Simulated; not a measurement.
# C6H4OZr: single points with varied inputs

Aim: run C6H4OZr under a spread of inputs, and see what each costs and gives.

Computed with an electronic-structure code, Gaussian basis. Level: the settings change from run to run.

## 1. The molecule

The geometry comes from an earlier relaxation with PBE0-D4 in a triple-zeta def2 set; it is a stationary point, not always the lowest conformer. Zr takes a core potential in def2 sets; no spin-orbit term is included.

12 atoms, charge 0, spin multiplicity 1.

Atoms are counted from 1 here; the program's logs count them from 0.

Bond lengths: C1–C2 1.216 Å, C1–H9 1.067 Å, C2–Zr3 2.185 Å, Zr3–O4 1.884 Å, Zr3–C5 2.184 Å, Zr3–C7 2.184 Å, O4–H10 0.954 Å, C5–C6 1.216 Å, C6–H11 1.067 Å, C7–C8 1.216 Å, C8–H12 1.067 Å. Angles: C2–C1–H9 179.8°, C1–C2–Zr3 178.1°, C2–Zr3–O4 108.8°, C2–Zr3–C5 110.2°, C2–Zr3–C7 110.2°, O4–Zr3–C5 108.8°, O4–Zr3–C7 108.8°, C5–Zr3–C7 110.1°, Zr3–O4–H10 179.9°, Zr3–C5–C6 178.1°, C5–C6–H11 179.8°, Zr3–C7–C8 178.0°, C7–C8–H12 179.8°.

Geometry (Å):

```
C     0.0400    1.2963    3.0126
C     0.1753    0.9133    1.8664
Zr    0.3583    0.1854   -0.1852
O     1.8788    0.9705   -0.9739
C    -1.4054    0.7487   -1.3444
C    -2.4103    1.0393   -1.9644
C     0.6028   -1.9853   -0.1951
C     0.7014   -3.1973   -0.1834
H    -0.0812    1.6308    4.0188
H     2.6489    1.3670   -1.3728
H    -3.2940    1.2927   -2.5067
H     0.7853   -4.2613   -0.1719
```

## 2. HSE06/def2-TZVPD

Options: multiplicity 3, atoms shaken by 0.08 Å, high accuracy.

The input, in.yaml:

```yaml
crystal:
  periodic: [false, false, false]
  atoms:
    - {symbol: C, position_ang: [0.188557, 1.221322, 2.921377]}
    - {symbol: C, position_ang: [0.241606, 1.030069, 1.847476]}
    - {symbol: Zr, position_ang: [0.383312, 0.198643, -0.149308]}
    - {symbol: O, position_ang: [1.769744, 1.030615, -0.850225]}
    - {symbol: C, position_ang: [-1.325935, 0.721417, -1.294051]}
    - {symbol: C, position_ang: [-2.433537, 1.028465, -2.013248]}
    - {symbol: C, position_ang: [0.579505, -1.973938, -0.144085]}
    - {symbol: C, position_ang: [0.649020, -3.138464, -0.194251]}
    - {symbol: H, position_ang: [-0.003849, 1.613778, 4.029575]}
    - {symbol: H, position_ang: [2.623549, 1.288312, -1.356835]}
    - {symbol: H, position_ang: [-3.269099, 1.495489, -2.532567]}
    - {symbol: H, position_ang: [0.710734, -4.243095, -0.211414]}
basis:
  gaussian: {orbitals: def2-TZVPD}
magnetization: {spin_polarized: true, initial_magnetization: 2}
hamiltonian: {xc: {name: HSE06}}
accuracy: high
output: {forces: true}
```

Launch:

```console
> dft run in.yaml --threads 2 --pin off --events-out ev --progress --plain --max-ram 32768MiB --backend cuda --devices 0, --max-vram 18GiB
```

Output:

```text
Functional definition: HSE06
  name "HSE06"
  cite "Heyd, Scuseria & Ernzerhof, J. Chem. Phys. 118, 8207 (2003) doi:10.1063/1.1564060"
  cite "Krukau, Vydrov, Izmaylov & Scuseria, J. Chem. Phys. 125, 224106 (2006) doi:10.1063/1.2404663"
  cite "Heyd & Scuseria, J. Chem. Phys. 120, 7274 (2004) doi:10.1063/1.1668634"
  cite "Ernzerhof & Perdew, J. Chem. Phys. 109, 3313 (1998) doi:10.1063/1.476928"
  cite "Perdew, Burke & Ernzerhof, Phys. Rev. Lett. 77, 3865 (1996) doi:10.1103/PhysRevLett.77.3865"
  parent pbe
  parameter a = 0.25
  parameter omega = 0.11/bohr
  # The whole range is PBE's own exchange, as in plane waves. The composition of these papers is wPBEh.
  exchange = pbe_x - a*pbe_x_sr(omega) + a*exact_x_sr(omega)
  correlation = pbe_c
5333 factors; integrals over basis functions are off by at most 2.9e-8 eV
207 factors; integrals over basis functions are off by at most 1.8e-9 eV
mean field evaluation 1: about -9575.4632 eV, gradient 7.1e1 eV
mean field evaluation 2: about -9477.8979 eV, gradient 1.4e2 eV
mean field evaluation 4: about -9586.2871 eV, gradient 3.4e1 eV
mean field evaluation 8: about -9597.6715 eV, gradient 3.1e0 eV
mean field evaluation 16: about -9597.9466 eV, gradient 2.1e-1 eV
mean field evaluation 32: about -9597.9932 eV, gradient 7.5e-3 eV
mean field -9597.99319790 eV, -352.7197442692 hartree, gradient 2.7e-8 eV, S^2 2.009021; 2 other end points of the search recorded, 0 dependent functions left out
the calculation of the forces begins
reference -9597.99320490 eV, -352.7197445268 hartree; 31, 29 occupied and 307, 309 virtual orbitals, 5333 factors
Total energy: -9597.99320490 eV, -352.7197445268 hartree
Atom 0 at     0.188557     1.221322     2.921377 Å, force    -1.814610     4.947096    20.877818 eV/Å
Atom 1 at     0.241606     1.030069     1.847476 Å, force     0.856290    -3.361559   -17.021985 eV/Å
Atom 2 at     0.383312     0.198643    -0.149308 Å, force    -3.032531    -2.051358     2.375682 eV/Å
Atom 3 at     1.769744     1.030615    -0.850225 Å, force     6.578537     2.948840    -3.793635 eV/Å
Atom 4 at    -1.325935     0.721417    -1.294051 Å, force    -2.545636     0.881551    -1.495163 eV/Å
Atom 5 at    -2.433537     1.028465    -2.013248 Å, force     1.188441    -0.642802     0.255213 eV/Å
Atom 6 at     0.579505    -1.973938    -0.144085 Å, force    -0.344716     5.176930     0.056922 eV/Å
Atom 7 at     0.649020    -3.138464    -0.194251 Å, force     0.454108    -7.223721    -0.160421 eV/Å
Atom 8 at    -0.003849     1.613778     4.029575 Å, force     0.762232    -1.409452    -3.186855 eV/Å
Atom 9 at     2.623549     1.288312    -1.356835 Å, force    -2.481018    -0.683407     1.502606 eV/Å
Atom 10 at    -3.269099     1.495489    -2.532567 Å, force     0.451111    -0.004730     0.595718 eV/Å
Atom 11 at     0.710734    -4.243095    -0.211414 Å, force    -0.072207     1.422610    -0.005899 eV/Å
Dipole moment:     0.015251     0.283660    -0.472938 e Å
```

It took 32 s on 1 × H100 (card shared with other runs) with 2 threads of AMD EPYC 7R13, shared host; peak host memory 1.5 GiB.

Largest force 21.533 eV/Å, dipole 2.65 D, ⟨S²⟩ 2.009.

## 3. PBE0/ANO-RCC-VTZP

Options: D3(BJ) with three-body dispersion, relativity set to scalar.

The input, in.yaml:

```yaml
crystal:
  periodic: [false, false, false]
  atoms:
    - {symbol: C, position_ang: [0.040002, 1.296324, 3.012560]}
    - {symbol: C, position_ang: [0.175268, 0.913259, 1.866353]}
    - {symbol: Zr, position_ang: [0.358326, 0.185357, -0.185161]}
    - {symbol: O, position_ang: [1.878781, 0.970455, -0.973905]}
    - {symbol: C, position_ang: [-1.405374, 0.748739, -1.344384]}
    - {symbol: C, position_ang: [-2.410326, 1.039289, -1.964423]}
    - {symbol: C, position_ang: [0.602844, -1.985336, -0.195063]}
    - {symbol: C, position_ang: [0.701400, -3.197342, -0.183431]}
    - {symbol: H, position_ang: [-0.081151, 1.630793, 4.018819]}
    - {symbol: H, position_ang: [2.648865, 1.366976, -1.372805]}
    - {symbol: H, position_ang: [-3.293970, 1.292732, -2.506667]}
    - {symbol: H, position_ang: [0.785336, -4.261256, -0.171884]}
basis:
  gaussian: {orbitals: ANO-RCC-VTZP}
hamiltonian: {xc: {name: PBE0}, dispersion: d3bjatm, pseudopotentials: {relativity: scalar}}
```

Same command.

Output:

```text
Functional definition: PBE0
  name "PBE0"
  cite "Adamo & Barone, J. Chem. Phys. 110, 6158 (1999) doi:10.1063/1.478522"
  cite "Perdew, Burke & Ernzerhof, Phys. Rev. Lett. 77, 3865 (1996) doi:10.1103/PhysRevLett.77.3865"
  parent pbe
  parameter a = 0.25
  parameter kappa = 0.804
  parameter beta = 0.06672455060314922
  exchange = (1 - a)*pbe_x(kappa = kappa, mu = beta*pi^2/3) + a*exact_x
  correlation = pbe_c(beta = beta)
2461 factors; their error is unknown
mean field evaluation 1: about -106216.6750 eV, gradient 9.5e1 eV
mean field evaluation 2: about -106137.8673 eV, gradient 2.3e2 eV
mean field evaluation 4: about -106233.1776 eV, gradient 3.3e1 eV
mean field evaluation 8: about -106235.7945 eV, gradient 8.8e-2 eV
mean field evaluation 16: about -106235.8610 eV, gradient 7.8e-5 eV
mean field -106235.86100799 eV, -3904.0958827908 hartree, gradient 7.8e-5 eV, S^2 0.000000; 0 other end points of the search recorded, 0 dependent functions left out
reference -106235.86106409 eV, -3904.0958848523 hartree; 44, 44 occupied and 290, 290 virtual orbitals, 2461 factors
Total energy: -106236.13005762 eV, -3904.1057701823 hartree
Relativity: scalar
```

Wall time 7.5 s (1 × H100 (card shared with other runs) with 2 threads of AMD EPYC 7R13, shared host); peak host memory 1.1 GiB.

## 4. RPA/STO-3G

Set apart from the defaults: atoms shaken by 0.08 Å, a point charge of 1.00 e beside it, relativity set to none.

The input, in.yaml:

```yaml
crystal:
  periodic: [false, false, false]
  atoms:
    - {symbol: C, position_ang: [0.079374, 1.322007, 3.143498]}
    - {symbol: C, position_ang: [0.199384, 1.019557, 1.902789]}
    - {symbol: Zr, position_ang: [0.372657, 0.222836, -0.168425]}
    - {symbol: O, position_ang: [1.826113, 0.971750, -1.031807]}
    - {symbol: C, position_ang: [-1.246501, 0.655195, -1.422969]}
    - {symbol: C, position_ang: [-2.321005, 1.099992, -2.025117]}
    - {symbol: C, position_ang: [0.651096, -1.982812, -0.283092]}
    - {symbol: C, position_ang: [0.634873, -3.217736, -0.239524]}
    - {symbol: H, position_ang: [0.007537, 1.766078, 3.826880]}
    - {symbol: H, position_ang: [2.738349, 1.477102, -1.448606]}
    - {symbol: H, position_ang: [-3.467697, 1.275364, -2.299976]}
    - {symbol: H, position_ang: [0.775267, -4.111970, -0.239418]}
basis:
  gaussian: {orbitals: STO-3G, point_charges: [{charge: 1.00, position_ang: [6.410, 0.865, 0.636]}]}
hamiltonian: {xc: {name: HF}, pseudopotentials: {relativity: none}}
correlation: {method: rpa}
```

Launch:

```console
> dft run in.yaml --threads 2 --pin off --events-out ev --progress --plain --max-ram 32768MiB --backend cpu
```

Output:

```text
Functional definition: HF
  name "HF"
  cite "Fock, Z. Phys. 61, 126 (1930) doi:10.1007/BF01340294"
  parent pbe
  exchange = exact_x
  correlation = 0
863 factors; integrals over basis functions are off by at most 6.4e-5 eV
mean field evaluation 1: about -103495.1359 eV, gradient 2.9e1 eV
mean field evaluation 2: about -103495.1386 eV, gradient 2.9e1 eV
mean field evaluation 4: about -103498.1894 eV, gradient 5.3e0 eV
mean field evaluation 8: about -103498.2837 eV, gradient 2.4e-1 eV
mean field -103498.28413900 eV, -3803.4917884516 hartree, gradient 2.7e-6 eV, S^2 0.000000; 0 other end points of the search recorded, 0 dependent functions left out; unrestricted orbitals would lower it
mean field evaluation 16: about -103496.2659 eV, gradient 1.1e1 eV
unrestricted determinant -103499.34582238 eV, -3803.5308045960 hartree, S^2 1.9638
21 core orbitals not correlated: weight in the atoms' cores, before any rotation towards them, 0.999 or more for the frozen orbitals, at most 0.000 for the correlated occupied ones
reference -103498.28413900 eV, -3803.4917884516 hartree; 23, 23 occupied and 22, 22 virtual orbitals, 863 factors
Total energy: -103514.94155877 eV, -3804.1039373373 hartree
```

Run time: 6.5 s. Hardware: 2 threads of AMD EPYC 7R13, shared host.

## 5. revPBE/cc-pVTZ-DK

Options: unrestricted orbitals.

The input, in.yaml:

```yaml
crystal:
  periodic: [false, false, false]
  atoms:
    - {symbol: C, position_ang: [0.040002, 1.296324, 3.012560]}
    - {symbol: C, position_ang: [0.175268, 0.913259, 1.866353]}
    - {symbol: Zr, position_ang: [0.358326, 0.185357, -0.185161]}
    - {symbol: O, position_ang: [1.878781, 0.970455, -0.973905]}
    - {symbol: C, position_ang: [-1.405374, 0.748739, -1.344384]}
    - {symbol: C, position_ang: [-2.410326, 1.039289, -1.964423]}
    - {symbol: C, position_ang: [0.602844, -1.985336, -0.195063]}
    - {symbol: C, position_ang: [0.701400, -3.197342, -0.183431]}
    - {symbol: H, position_ang: [-0.081151, 1.630793, 4.018819]}
    - {symbol: H, position_ang: [2.648865, 1.366976, -1.372805]}
    - {symbol: H, position_ang: [-3.293970, 1.292732, -2.506667]}
    - {symbol: H, position_ang: [0.785336, -4.261256, -0.171884]}
basis:
  gaussian: {orbitals: cc-pVTZ-DK}
magnetization: {spin_polarized: true, initial_magnetization: 0}
hamiltonian: {xc: {name: revPBE}}
output: {forces: true}
```

Launch:

```console
> dft run in.yaml --threads 2 --pin off --events-out ev --progress --plain --max-ram 32768MiB --backend cuda --devices 0, --max-vram 18GiB
```

Output:

```text
Functional definition: revPBE
  name "revPBE"
  cite "Zhang & Yang, Phys. Rev. Lett. 80, 890 (1998) doi:10.1103/PhysRevLett.80.890"
  cite "Perdew, Burke & Ernzerhof, Phys. Rev. Lett. 77, 3865 (1996) doi:10.1103/PhysRevLett.77.3865"
  parameter kappa = 1.245
  parameter beta = 0.06672455060314922
  exchange = pbe_x(kappa = kappa, mu = beta*pi^2/3)
  correlation = pbe_c(beta = beta)
1937 factors; their error is unknown
mean field evaluation 1: about -106220.7882 eV, gradient 7.8e1 eV
mean field evaluation 2: about -106016.7189 eV, gradient 2.3e2 eV
mean field evaluation 4: about -106231.9299 eV, gradient 5.4e1 eV
mean field evaluation 8: about -106247.3302 eV, gradient 2.7e-1 eV
mean field evaluation 16: about -106247.3017 eV, gradient 1.4e-3 eV
mean field -106247.30172985 eV, -3904.5163215644 hartree, gradient 2.2e-5 eV, S^2 0.000000; 0 other end points of the search recorded, 0 dependent functions left out
the calculation of the forces begins
reference -106247.30182660 eV, -3904.5163251196 hartree; 44, 44 occupied and 299, 299 virtual orbitals, 1937 factors
Total energy: -106247.30182660 eV, -3904.5163251196 hartree
Relativity: scalar
Atom 0 at     0.040002     1.296324     3.012560 Å, force    -0.119022     0.367121     1.080500 eV/Å
Atom 1 at     0.175268     0.913259     1.866353 Å, force     0.141315    -0.345214    -1.067385 eV/Å
Atom 2 at     0.358326     0.185357    -0.185161 Å, force    -0.293943    -0.151844     0.152846 eV/Å
Atom 3 at     1.878781     0.970455    -0.973905 Å, force     0.030132     0.016204    -0.015830 eV/Å
Atom 4 at    -1.405374     0.748739    -1.344384 Å, force     0.945470    -0.260142     0.564686 eV/Å
Atom 5 at    -2.410326     1.039289    -1.964423 Å, force    -0.943240     0.280222    -0.592060 eV/Å
Atom 6 at     0.602844    -1.985336    -0.195063 Å, force    -0.074920     1.128500    -0.019190 eV/Å
Atom 7 at     0.701400    -3.197342    -0.183431 Å, force     0.102745    -1.143429     0.006513 eV/Å
Atom 8 at    -0.081151     1.630793     4.018819 Å, force    -0.030177     0.068485     0.215390 eV/Å
Atom 9 at     2.648865     1.366976    -1.372805 Å, force     0.420128     0.216417    -0.217685 eV/Å
Atom 10 at    -3.293970     1.292732    -2.506667 Å, force    -0.191796     0.051509    -0.112628 eV/Å
Atom 11 at     0.785336    -4.261256    -0.171884 Å, force     0.013309    -0.227828     0.004843 eV/Å
Dipole moment:     0.212384     0.109212    -0.110396 e Å
```

Wall time 6.5 s (1 × H100 (card shared with other runs) with 2 threads of AMD EPYC 7R13, shared host); peak host memory 0.95 GiB.

Largest force 1.148 eV/Å, dipole 1.26 D, ⟨S²⟩ 0.000.

## 6. wB97/def2-SVP

Changes to in.yaml since step 5:

```diff
@@ -16,5 +16,4 @@
 basis:
-  gaussian: {orbitals: cc-pVTZ-DK}
-magnetization: {spin_polarized: true, initial_magnetization: 0}
-hamiltonian: {xc: {name: revPBE}}
+  gaussian: {orbitals: def2-SVP}
+hamiltonian: {xc: {name: wB97}}
 output: {forces: true}
```

Launch:

```console
> dft run in.yaml --threads 2 --pin off --events-out ev --progress --plain --max-ram 32768MiB --backend cpu
```

Output:

```text
Functional definition: wB97
  name "wB97"
  cite "Chai & Head-Gordon, J. Chem. Phys. 128, 084106 (2008) doi:10.1063/1.2834918"
  cite "Becke, J. Chem. Phys. 107, 8554 (1997) doi:10.1063/1.475007"
  parameter omega = 0.4/bohr
  parameter cx1 = 1.13116
  parameter cx2 = -2.74915
  parameter cx3 = 12.0900
  parameter cx4 = -5.71642
  parameter css1 = -2.55352
  parameter css2 = 11.8926
  parameter css3 = -26.9452
  parameter css4 = 17.0927
  parameter cos1 = 3.99051
  parameter cos2 = -17.0066
  parameter cos3 = 1.07292
  parameter cos4 = 8.88211
  # The coefficients of nought are those of the uniform gas.
  exchange = spin_sum(e_x_unif_sr(omega)*poly(b97_u_x, 1, cx1, cx2, cx3, cx4)) + exact_x_lr(omega)
  correlation = spin_sum(e_c_pw_same_spin*poly(b97_u_same, 1, css1, css2, css3, css4))
      + integral(e_c_pw_opposite_spin*poly(b97_u_opposite, 1, cos1, cos2, cos3, cos4))
1601 factors; their error is unknown
519 factors; integrals over basis functions are off by at most 1.7e-5 eV
mean field evaluation 1: about -9592.6287 eV, gradient 6.5e1 eV
mean field evaluation 2: about -9591.0865 eV, gradient 7.7e1 eV
mean field evaluation 4: about -9602.4783 eV, gradient 4.3e0 eV
mean field evaluation 8: about -9602.5246 eV, gradient 1.8e-1 eV
mean field evaluation 16: about -9602.4827 eV, gradient 2.1e-4 eV
mean field -9602.48273814 eV, -352.8847318300 hartree, gradient 4.6e-5 eV, S^2 0.000000; 0 other end points of the search recorded, 0 dependent functions left out
the calculation of the forces begins
reference -9602.48271609 eV, -352.8847310197 hartree; 30, 30 occupied and 119, 119 virtual orbitals, 1601 factors
Total energy: -9602.48271609 eV, -352.8847310197 hartree
Atom 0 at     0.040002     1.296324     3.012560 Å, force    -0.038168     0.090436     0.282061 eV/Å
Atom 1 at     0.175268     0.913259     1.866353 Å, force     0.073207    -0.184141    -0.565839 eV/Å
Atom 2 at     0.358326     0.185357    -0.185161 Å, force     0.018041     0.009519    -0.009071 eV/Å
Atom 3 at     1.878781     0.970455    -0.973905 Å, force    -0.059378    -0.030862     0.031088 eV/Å
Atom 4 at    -1.405374     0.748739    -1.344384 Å, force     0.500303    -0.139276     0.300939 eV/Å
Atom 5 at    -2.410326     1.039289    -1.964423 Å, force    -0.250837     0.068608    -0.148660 eV/Å
Atom 6 at     0.602844    -1.985336    -0.195063 Å, force    -0.041902     0.598193    -0.009210 eV/Å
Atom 7 at     0.701400    -3.197342    -0.183431 Å, force     0.019282    -0.298477     0.005745 eV/Å
Atom 8 at    -0.081151     1.630793     4.018819 Å, force    -0.059608     0.171747     0.512079 eV/Å
Atom 9 at     2.648865     1.366976    -1.372805 Å, force     0.242678     0.125422    -0.125968 eV/Å
Atom 10 at    -3.293970     1.292732    -2.506667 Å, force    -0.448666     0.130582    -0.277928 eV/Å
Atom 11 at     0.785336    -4.261256    -0.171884 Å, force     0.045049    -0.541751     0.004764 eV/Å
Dipole moment:     0.229722     0.118149    -0.119401 e Å
```

Run time: 9.5 s. Hardware: 2 threads of AMD EPYC 7R13, shared host.

Largest force 0.600 eV/Å, dipole 1.37 D.

## 7. BLYP/x2c-TZVPPall

Options: D4 dispersion.

Changes to in.yaml since step 6:

```diff
@@ -16,4 +16,4 @@
 basis:
-  gaussian: {orbitals: def2-SVP}
-hamiltonian: {xc: {name: wB97}}
+  gaussian: {orbitals: x2c-TZVPPall}
+hamiltonian: {xc: {name: BLYP}, dispersion: d4}
 output: {forces: true}
```

Launch:

```console
> dft run in.yaml --threads 2 --pin off --events-out ev --progress --plain --max-ram 32768MiB --backend cuda --devices 0, --max-vram 18GiB
```

Output:

```text
Functional definition: BLYP
  name "BLYP"
  cite "Becke, Phys. Rev. A 38, 3098 (1988) doi:10.1103/PhysRevA.38.3098"
  cite "Lee, Yang & Parr, Phys. Rev. B 37, 785 (1988) doi:10.1103/PhysRevB.37.785"
  parameter beta = 0.0042
  parameter a = 0.04918
  parameter b = 0.132
  parameter c = 0.2533
  parameter d = 0.349
  exchange = b88_x(beta = beta)
  correlation = lyp_c(a = a, b = b, c = c, d = d)
2006 factors; their error is unknown
mean field evaluation 1: about -106225.6283 eV, gradient 1.2e2 eV
mean field evaluation 2: about -105975.7274 eV, gradient 3.5e2 eV
mean field evaluation 4: about -106238.9177 eV, gradient 8.4e1 eV
mean field evaluation 8: about -106257.8696 eV, gradient 5.0e-1 eV
mean field evaluation 16: about -106257.8436 eV, gradient 3.8e-3 eV
mean field -106257.84363715 eV, -3904.9037295119 hartree, gradient 6.0e-5 eV, S^2 0.000000; 0 other end points of the search recorded, 0 dependent functions left out
the calculation of the forces begins
reference -106257.84412271 eV, -3904.9037473561 hartree; 44, 44 occupied and 308, 308 virtual orbitals, 2006 factors
Total energy: -106258.46627492 eV, -3904.9266110280 hartree
Relativity: scalar
Atom 0 at     0.040002     1.296324     3.012560 Å, force    -0.090912     0.291550     0.851979 eV/Å
Atom 1 at     0.175268     0.913259     1.866353 Å, force     0.085418    -0.242232    -0.725240 eV/Å
Atom 2 at     0.358326     0.185357    -0.185161 Å, force    -0.486218    -0.251044     0.252708 eV/Å
Atom 3 at     1.878781     0.970455    -0.973905 Å, force     0.235805     0.122290    -0.122473 eV/Å
Atom 4 at    -1.405374     0.748739    -1.344384 Å, force     0.636168    -0.184197     0.392550 eV/Å
Atom 5 at    -2.410326     1.039289    -1.964423 Å, force    -0.741943     0.223058    -0.469188 eV/Å
Atom 6 at     0.602844    -1.985336    -0.195063 Å, force    -0.062871     0.766869    -0.007358 eV/Å
Atom 7 at     0.701400    -3.197342    -0.183431 Å, force     0.084392    -0.901476     0.003630 eV/Å
Atom 8 at    -0.081151     1.630793     4.018819 Å, force    -0.013990     0.025486     0.084940 eV/Å
Atom 9 at     2.648865     1.366976    -1.372805 Å, force     0.428144     0.220629    -0.221879 eV/Å
Atom 10 at    -3.293970     1.292732    -2.506667 Å, force    -0.076946     0.018974    -0.042741 eV/Å
Atom 11 at     0.785336    -4.261256    -0.171884 Å, force     0.002954    -0.089907     0.003073 eV/Å
Dipole moment:     0.206951     0.106394    -0.107574 e Å
```

It took 6.5 s on 1 × H100 (card shared with other runs) with 2 threads of AMD EPYC 7R13, shared host; peak host memory 0.9 GiB.

Largest force 0.906 eV/Å, dipole 1.23 D.

[end of part 1 of 2]
